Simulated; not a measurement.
# C4H10GeO: one molecule under many settings, part 2 of 2

Gaussian basis; the settings change from run to run. Earlier steps stand in the parts before.

### 6 SVWN5/6-31G*

The input, in.yaml:

```yaml
crystal:
  periodic: [false, false, false]
  atoms:
    - {symbol: C, position_ang: [-0.385912, -1.036236, 0.879354]}
    - {symbol: C, position_ang: [0.211730, 0.083459, 0.040697]}
    - {symbol: C, position_ang: [1.707205, -0.122255, -0.136699]}
    - {symbol: C, position_ang: [-0.479202, 0.175640, -1.311477]}
    - {symbol: O, position_ang: [0.076155, 1.330194, 0.736269]}
    - {symbol: Ge, position_ang: [-1.351602, 2.224417, 1.291750]}
    - {symbol: H, position_ang: [-0.249003, -2.001926, 0.387508]}
    - {symbol: H, position_ang: [-1.457272, -0.877697, 1.023211]}
    - {symbol: H, position_ang: [0.100838, -1.076006, 1.856530]}
    - {symbol: H, position_ang: [2.135676, 0.701244, -0.711243]}
    - {symbol: H, position_ang: [1.911266, -1.057864, -0.662838]}
    - {symbol: H, position_ang: [2.201534, -0.154578, 0.836154]}
    - {symbol: H, position_ang: [-0.059150, 0.998939, -1.893800]}
    - {symbol: H, position_ang: [-0.345050, -0.749123, -1.877191]}
    - {symbol: H, position_ang: [-1.551303, 0.342675, -1.183713]}
    - {symbol: H, position_ang: [-2.488909, 1.196618, 0.769890]}
basis:
  gaussian: {orbitals: "6-31G*"}
hamiltonian: {xc: {name: SVWN5}}
output: {forces: true}
```

Started as:

```sh
$ dft run in.yaml --threads 4 --pin off --events-out ev --progress --plain --max-ram 11315MiB
```

Output (excerpt; [...] marks lines left out):

```text
Functional definition: SVWN5
  name "SVWN5"
  cite "Dirac, Proc. Camb. Phil. Soc. 26, 376 (1930) doi:10.1017/S0305004100016108"
  cite "Slater, Phys. Rev. 81, 385 (1951) doi:10.1103/PhysRev.81.385"
  cite "Vosko, Wilk & Nusair, Can. J. Phys. 58, 1200 (1980) doi:10.1139/p80-159"
[...]
1606 factors; their error is unknown
[...]
mean field -62727.99218586 eV, -2305.2111942701 hartree, gradient 2.2e-5 eV, S^2 0.000000; 0 other end points of the search recorded, 0 dependent functions left out
[...]
reference -62727.99221839 eV, -2305.2111954654 hartree; 37, 37 occupied and 93, 93 virtual orbitals, 1606 factors
Total energy: -62727.99221839 eV, -2305.2111954654 hartree
Atom 0 at    -0.385912    -1.036236     0.879354 Å, force     0.217952     0.438541    -0.289966 eV/Å
Atom 1 at     0.211730     0.083459     0.040697 Å, force    -0.065955    -0.151499    -0.080841 eV/Å
[...]
Atom 6 at    -0.249003    -2.001926     0.387508 Å, force     0.062835    -0.374781    -0.205598 eV/Å
Atom 7 at    -1.457272    -0.877697     1.023211 Å, force    -0.460521     0.121172     0.049330 eV/Å
Atom 8 at     0.100838    -1.076006     1.856530 Å, force     0.205562    -0.007196     0.388110 eV/Å
Atom 9 at     2.135676     0.701244    -0.711243 Å, force     0.163601     0.337625    -0.232787 eV/Å
Atom 10 at     1.911266    -1.057864    -0.662838 Å, force     0.058778    -0.364241    -0.204023 eV/Å
Atom 11 at     2.201534    -0.154578     0.836154 Å, force     0.190164    -0.011247     0.398077 eV/Å
Atom 12 at    -0.059150     0.998939    -1.893800 Å, force     0.179423     0.332134    -0.225109 eV/Å
Atom 13 at    -0.345050    -0.749123    -1.877191 Å, force     0.062700    -0.370973    -0.212139 eV/Å
Atom 14 at    -1.551303     0.342675    -1.183713 Å, force    -0.458203     0.089677     0.106087 eV/Å
Atom 15 at    -2.488909     1.196618     0.769890 Å, force    -0.130890    -0.223400    -0.117780 eV/Å
Dipole moment:    -0.022627    -0.286707    -0.157612 e Å
```

Wall time 0.9 s (4 threads of Intel Xeon 6975P-C, shared host).

Largest force 0.570 eV/Å, dipole 1.58 D.

### 7 B97/6-31G

Options: charge -1, multiplicity 2.

in.yaml, as its differences from that of step 6:

```diff
@@ -20,4 +20,6 @@
 basis:
-  gaussian: {orbitals: "6-31G*"}
-hamiltonian: {xc: {name: SVWN5}}
+  gaussian: {orbitals: 6-31G}
+total_charge: -1
+magnetization: {spin_polarized: true, initial_magnetization: 1}
+hamiltonian: {xc: {name: B97}}
 output: {forces: true}
```

Same command.

Output (excerpt; [...] marks lines left out):

```text
Functional definition: B97
  name "B97"
  cite "Becke, J. Chem. Phys. 107, 8554 (1997) doi:10.1063/1.475007"
[...]
      + integral(e_c_pw_opposite_spin*poly(b97_u_opposite, cos0, cos1, cos2))
1156 factors; integrals over basis functions are off by at most 3.6e-4 eV
[...]
mean field -62860.54455763 eV, -2310.0824040856 hartree, gradient 5.5e-5 eV, S^2 0.751789; 0 other end points of the search recorded, 0 dependent functions left out
[...]
reference -62860.54458539 eV, -2310.0824051056 hartree; 38, 37 occupied and 56, 57 virtual orbitals, 1156 factors
Total energy: -62860.54458539 eV, -2310.0824051056 hartree
Atom 0 at    -0.385912    -1.036236     0.879354 Å, force    -0.194773    -0.563278     0.169931 eV/Å
Atom 1 at     0.211730     0.083459     0.040697 Å, force    -0.079209     0.733152     0.410205 eV/Å
[...]
Atom 6 at    -0.249003    -2.001926     0.387508 Å, force     0.033170    -0.360086    -0.120848 eV/Å
Atom 7 at    -1.457272    -0.877697     1.023211 Å, force    -0.113371     0.131127     0.086801 eV/Å
Atom 8 at     0.100838    -1.076006     1.856530 Å, force     0.044111     0.048632     0.175956 eV/Å
Atom 9 at     2.135676     0.701244    -0.711243 Å, force     0.049607     0.182652    -0.070509 eV/Å
Atom 10 at     1.911266    -1.057864    -0.662838 Å, force     0.137777    -0.286683    -0.164498 eV/Å
Atom 11 at     2.201534    -0.154578     0.836154 Å, force     0.060281     0.039422     0.188450 eV/Å
Atom 12 at    -0.059150     0.998939    -1.893800 Å, force     0.034339     0.176456    -0.055142 eV/Å
Atom 13 at    -0.345050    -0.749123    -1.877191 Å, force     0.028097    -0.292519    -0.242530 eV/Å
Atom 14 at    -1.551303     0.342675    -1.183713 Å, force    -0.114161     0.139149     0.072150 eV/Å
Atom 15 at    -2.488909     1.196618     0.769890 Å, force    -0.496400    -0.449293    -0.227990 eV/Å
Dipole moment:     0.483646    -1.025129    -0.587765 e Å
```

It took 5.5 s on 4 threads of Intel Xeon 6975P-C, shared host.

Largest force 2.973 eV/Å, ⟨S²⟩ 0.752.

### 8 HF/pcseg-2

Set apart from the defaults: atoms shaken by 0.08 Å.

The input, in.yaml:

```yaml
crystal:
  periodic: [false, false, false]
  atoms:
    - {symbol: C, position_ang: [-0.436594, -1.060637, 0.718405]}
    - {symbol: C, position_ang: [0.082343, 0.070934, -0.055612]}
    - {symbol: C, position_ang: [1.685860, -0.203676, -0.072044]}
    - {symbol: C, position_ang: [-0.520800, 0.261694, -1.340476]}
    - {symbol: O, position_ang: [0.041290, 1.204717, 0.792583]}
    - {symbol: Ge, position_ang: [-1.330754, 2.180911, 1.478283]}
    - {symbol: H, position_ang: [-0.263107, -1.834556, 0.541058]}
    - {symbol: H, position_ang: [-1.457567, -0.841296, 0.917419]}
    - {symbol: H, position_ang: [0.064636, -1.022237, 1.788788]}
    - {symbol: H, position_ang: [2.156272, 0.678406, -0.833134]}
    - {symbol: H, position_ang: [1.913085, -1.052051, -0.595959]}
    - {symbol: H, position_ang: [2.194545, -0.166854, 0.850157]}
    - {symbol: H, position_ang: [-0.057654, 0.938558, -1.862766]}
    - {symbol: H, position_ang: [-0.108741, -0.731246, -1.904805]}
    - {symbol: H, position_ang: [-1.618256, 0.261425, -1.316890]}
    - {symbol: H, position_ang: [-2.599119, 1.164450, 0.744347]}
basis:
  gaussian: {orbitals: pcseg-2}
hamiltonian: {xc: {name: HF}}
output: {forces: true}
```

The command is unchanged.

Output (excerpt; [...] marks lines left out):

```text
Functional definition: HF
  name "HF"
  cite "Fock, Z. Phys. 61, 126 (1930) doi:10.1007/BF01340294"
  parent pbe
[...]
2142 factors; their error is unknown
[...]
mean field -62788.60875683 eV, -2307.4388121659 hartree, gradient 1.1e-5 eV, S^2 0.000000; 0 other end points of the search recorded, 0 dependent functions left out
[...]
reference -62788.60875683 eV, -2307.4388121659 hartree; 37, 37 occupied and 296, 296 virtual orbitals, 2142 factors
Total energy: -62788.60875683 eV, -2307.4388121659 hartree
Atom 0 at    -0.436594    -1.060637     0.718405 Å, force    -4.117336    19.685491     9.652332 eV/Å
Atom 1 at     0.082343     0.070934    -0.055612 Å, force     5.207404    -0.013013     3.969503 eV/Å
Atom 2 at     1.685860    -0.203676    -0.072044 Å, force    -1.038786     5.125899    -4.235244 eV/Å
[...]
Atom 6 at    -0.263107    -1.834556     0.541058 Å, force     4.132207   -20.812240    -6.428047 eV/Å
Atom 7 at    -1.457567    -0.841296     0.917419 Å, force    -0.947594    -0.695790     0.037485 eV/Å
Atom 8 at     0.064636    -1.022237     1.788788 Å, force    -1.045796     0.367517    -2.061212 eV/Å
Atom 9 at     2.156272     0.678406    -0.833134 Å, force    -1.056499    -2.312348     2.507879 eV/Å
Atom 10 at     1.913085    -1.052051    -0.595959 Å, force     0.446039    -2.419310    -0.969029 eV/Å
Atom 11 at     2.194545    -0.166854     0.850157 Å, force    -0.117560     0.206226     0.951206 eV/Å
Atom 12 at    -0.057654     0.938558    -1.862766 Å, force     1.705211     4.415480    -2.692148 eV/Å
Atom 13 at    -0.108741    -0.731246    -1.904805 Å, force    -1.799537     2.157366     0.963940 eV/Å
Atom 14 at    -1.618256     0.261425    -1.316890 Å, force     0.785352     0.264213    -0.292403 eV/Å
Atom 15 at    -2.599119     1.164450     0.744347 Å, force     1.028144     1.203467     0.814588 eV/Å
Dipole moment:    -0.119721    -0.069181    -0.039374 e Å
```

Run time: 6 s. Hardware: 4 threads of Intel Xeon 6975P-C, shared host; peak memory 1.5 GiB.

Largest force 22.308 eV/Å, dipole 0.69 D.

### 9 BLYP/6-31G*

Set apart from the defaults: charge +1, multiplicity 2.

The input, in.yaml:

```yaml
crystal:
  periodic: [false, false, false]
  atoms:
    - {symbol: C, position_ang: [-0.385912, -1.036236, 0.879354]}
    - {symbol: C, position_ang: [0.211730, 0.083459, 0.040697]}
    - {symbol: C, position_ang: [1.707205, -0.122255, -0.136699]}
    - {symbol: C, position_ang: [-0.479202, 0.175640, -1.311477]}
    - {symbol: O, position_ang: [0.076155, 1.330194, 0.736269]}
    - {symbol: Ge, position_ang: [-1.351602, 2.224417, 1.291750]}
    - {symbol: H, position_ang: [-0.249003, -2.001926, 0.387508]}
    - {symbol: H, position_ang: [-1.457272, -0.877697, 1.023211]}
    - {symbol: H, position_ang: [0.100838, -1.076006, 1.856530]}
    - {symbol: H, position_ang: [2.135676, 0.701244, -0.711243]}
    - {symbol: H, position_ang: [1.911266, -1.057864, -0.662838]}
    - {symbol: H, position_ang: [2.201534, -0.154578, 0.836154]}
    - {symbol: H, position_ang: [-0.059150, 0.998939, -1.893800]}
    - {symbol: H, position_ang: [-0.345050, -0.749123, -1.877191]}
    - {symbol: H, position_ang: [-1.551303, 0.342675, -1.183713]}
    - {symbol: H, position_ang: [-2.488909, 1.196618, 0.769890]}
basis:
  gaussian: {orbitals: "6-31G*"}
total_charge: 1
magnetization: {spin_polarized: true, initial_magnetization: 1}
hamiltonian: {xc: {name: BLYP}}
```

Launched as before.

Output:

```text
Functional definition: BLYP
  name "BLYP"
  cite "Becke, Phys. Rev. A 38, 3098 (1988) doi:10.1103/PhysRevA.38.3098"
  cite "Lee, Yang & Parr, Phys. Rev. B 37, 785 (1988) doi:10.1103/PhysRevB.37.785"
  parameter beta = 0.0042
  parameter a = 0.04918
  parameter b = 0.132
  parameter c = 0.2533
  parameter d = 0.349
  exchange = b88_x(beta = beta)
  correlation = lyp_c(a = a, b = b, c = c, d = d)
1606 factors; their error is unknown
mean field evaluation 1: about -62827.3591 eV, gradient 8.2e1 eV
mean field evaluation 2: about -62427.5631 eV, gradient 2.4e2 eV
mean field evaluation 4: about -62840.4425 eV, gradient 6.4e1 eV
mean field evaluation 8: about -62858.8382 eV, gradient 2.8e0 eV
mean field evaluation 16: about -62858.8103 eV, gradient 1.9e-3 eV
mean field evaluation 32: about -62854.9518 eV, gradient 1.3e1 eV
mean field -62858.81033150 eV, -2310.0186724508 hartree, gradient 2.8e-5 eV, S^2 0.753794; 6 other end points of the search recorded, 0 dependent functions left out
reference -62858.81065863 eV, -2310.0186844727 hartree; 37, 36 occupied and 93, 94 virtual orbitals, 1606 factors
Total energy: -62858.81065863 eV, -2310.0186844727 hartree
```

Wall time 3.6 s (4 threads of Intel Xeon 6975P-C, shared host).

⟨S²⟩ 0.754.

### 10 MP2/def2-mTZVPP

Set apart from the defaults: high accuracy.

in.yaml, as its differences from that of step 9:

```diff
@@ -20,5 +20,6 @@
 basis:
-  gaussian: {orbitals: "6-31G*"}
-total_charge: 1
-magnetization: {spin_polarized: true, initial_magnetization: 1}
-hamiltonian: {xc: {name: BLYP}}
+  gaussian: {orbitals: def2-mTZVPP}
+hamiltonian: {xc: {name: HF}}
+correlation: {method: mp2}
+accuracy: high
+output: {forces: true}
```

Same command.

Output (excerpt; [...] marks lines left out):

```text
Functional definition: HF
  name "HF"
  cite "Fock, Z. Phys. 61, 126 (1930) doi:10.1007/BF01340294"
  parent pbe
[...]
4132 factors; integrals over basis functions are off by at most 1.8e-8 eV
[...]
mean field -62792.75353204 eV, -2307.5911298455 hartree, gradient 7.8e-9 eV, S^2 0.000000; 0 other end points of the search recorded, 0 dependent functions left out
14 core orbitals not correlated: weight in the atoms' cores, before any rotation towards them, 1.000 or more for the frozen orbitals, at most 0.000 for the correlated occupied ones
reference -62792.75353204 eV, -2307.5911298455 hartree; 23, 23 occupied and 149, 149 virtual orbitals, 4132 factors
second order -27.79287948 eV of doubles, -0.00000000 eV of singles
[...]
Total energy: -62820.54641152 eV, -2308.6124993276 hartree
Atom 0 at    -0.385912    -1.036236     0.879354 Å, force    -0.125438    -0.152124     0.147064 eV/Å
[...]
Atom 6 at    -0.249003    -2.001926     0.387508 Å, force     0.005390     0.068470     0.011540 eV/Å
Atom 7 at    -1.457272    -0.877697     1.023211 Å, force     0.105584    -0.009277    -0.030813 eV/Å
Atom 8 at     0.100838    -1.076006     1.856530 Å, force    -0.017270     0.034607    -0.076935 eV/Å
Atom 9 at     2.135676     0.701244    -0.711243 Å, force    -0.060972    -0.048325     0.037326 eV/Å
Atom 10 at     1.911266    -1.057864    -0.662838 Å, force    -0.037747     0.059032     0.034198 eV/Å
Atom 11 at     2.201534    -0.154578     0.836154 Å, force    -0.065264     0.003764    -0.056785 eV/Å
Atom 12 at    -0.059150     0.998939    -1.893800 Å, force    -0.010906    -0.047154     0.070805 eV/Å
Atom 13 at    -0.345050    -0.749123    -1.877191 Å, force     0.007137     0.046405     0.051759 eV/Å
Atom 14 at    -1.551303     0.342675    -1.183713 Å, force     0.107030    -0.027080     0.001240 eV/Å
Atom 15 at    -2.488909     1.196618     0.769890 Å, force     0.282712     0.248960     0.126624 eV/Å
Dipole moment:    -0.091906    -0.237772    -0.127609 e Å
```

Wall time 16 s (4 threads of Intel Xeon 6975P-C, shared host); peak memory 1.4 GiB.

Largest force 0.531 eV/Å, dipole 1.37 D.

### 11 All runs side by side

| level | charge | multiplicity | geometry | functions | energy (eV) | time |
| --- | --- | --- | --- | --- | --- | --- |
| PBE0/def2-TZVPP | 0 | 1 | relaxed | 343 | -62864.067 | 3.4 s |
| wB97/def2-mTZVPP | 0 | 1 | shaken | 186 | -62868.059 | 3.7 s |
| B2GP-PLYP/pcseg-2 | -1 | 2 | shaken | 333 | -62857.670 | 3.3 min |
| BHLYP/6-31G | 0 | 3 | relaxed, point charge | 94 | -62858.492 | 5.5 s |
| SVWN5/6-31G* | 0 | 1 | relaxed | 130 | -62727.992 | 0.9 s |
| B97/6-31G | -1 | 2 | relaxed | 94 | -62860.545 | 5.5 s |
| HF/pcseg-2 | 0 | 1 | shaken | 333 | -62788.609 | 6 s |
| BLYP/6-31G* | 1 | 2 | relaxed | 130 | -62858.811 | 3.6 s |
| MP2/def2-mTZVPP | 0 | 1 | relaxed | 186 | -62820.546 | 16 s |

### 12 Results

What follows sums up all 2 parts.

| quantity | value |
| --- | --- |
| runs | 9 |
| quickest | SVWN5/6-31G*, 0.9 s |
| slowest | B2GP-PLYP/pcseg-2, 3.3 min |
| spread of total energies, same state and geometry | 136.1 eV |
| dipole, same state and geometry | 1.37 to 1.58 D |

In words: Run time spans a factor of 218, from SVWN5/6-31G* to B2GP-PLYP/pcseg-2. The jobs differ in tasks and options as well as level. The totals spread over 136 eV; they can't be compared across methods or bases. At the PBE0-D4/def2-TZVP geometry and in the same state, runs without warnings or point charges leave forces up to 0.57 eV/Å (SVWN5/6-31G*), against 40.8 eV/Å where the atoms were moved.
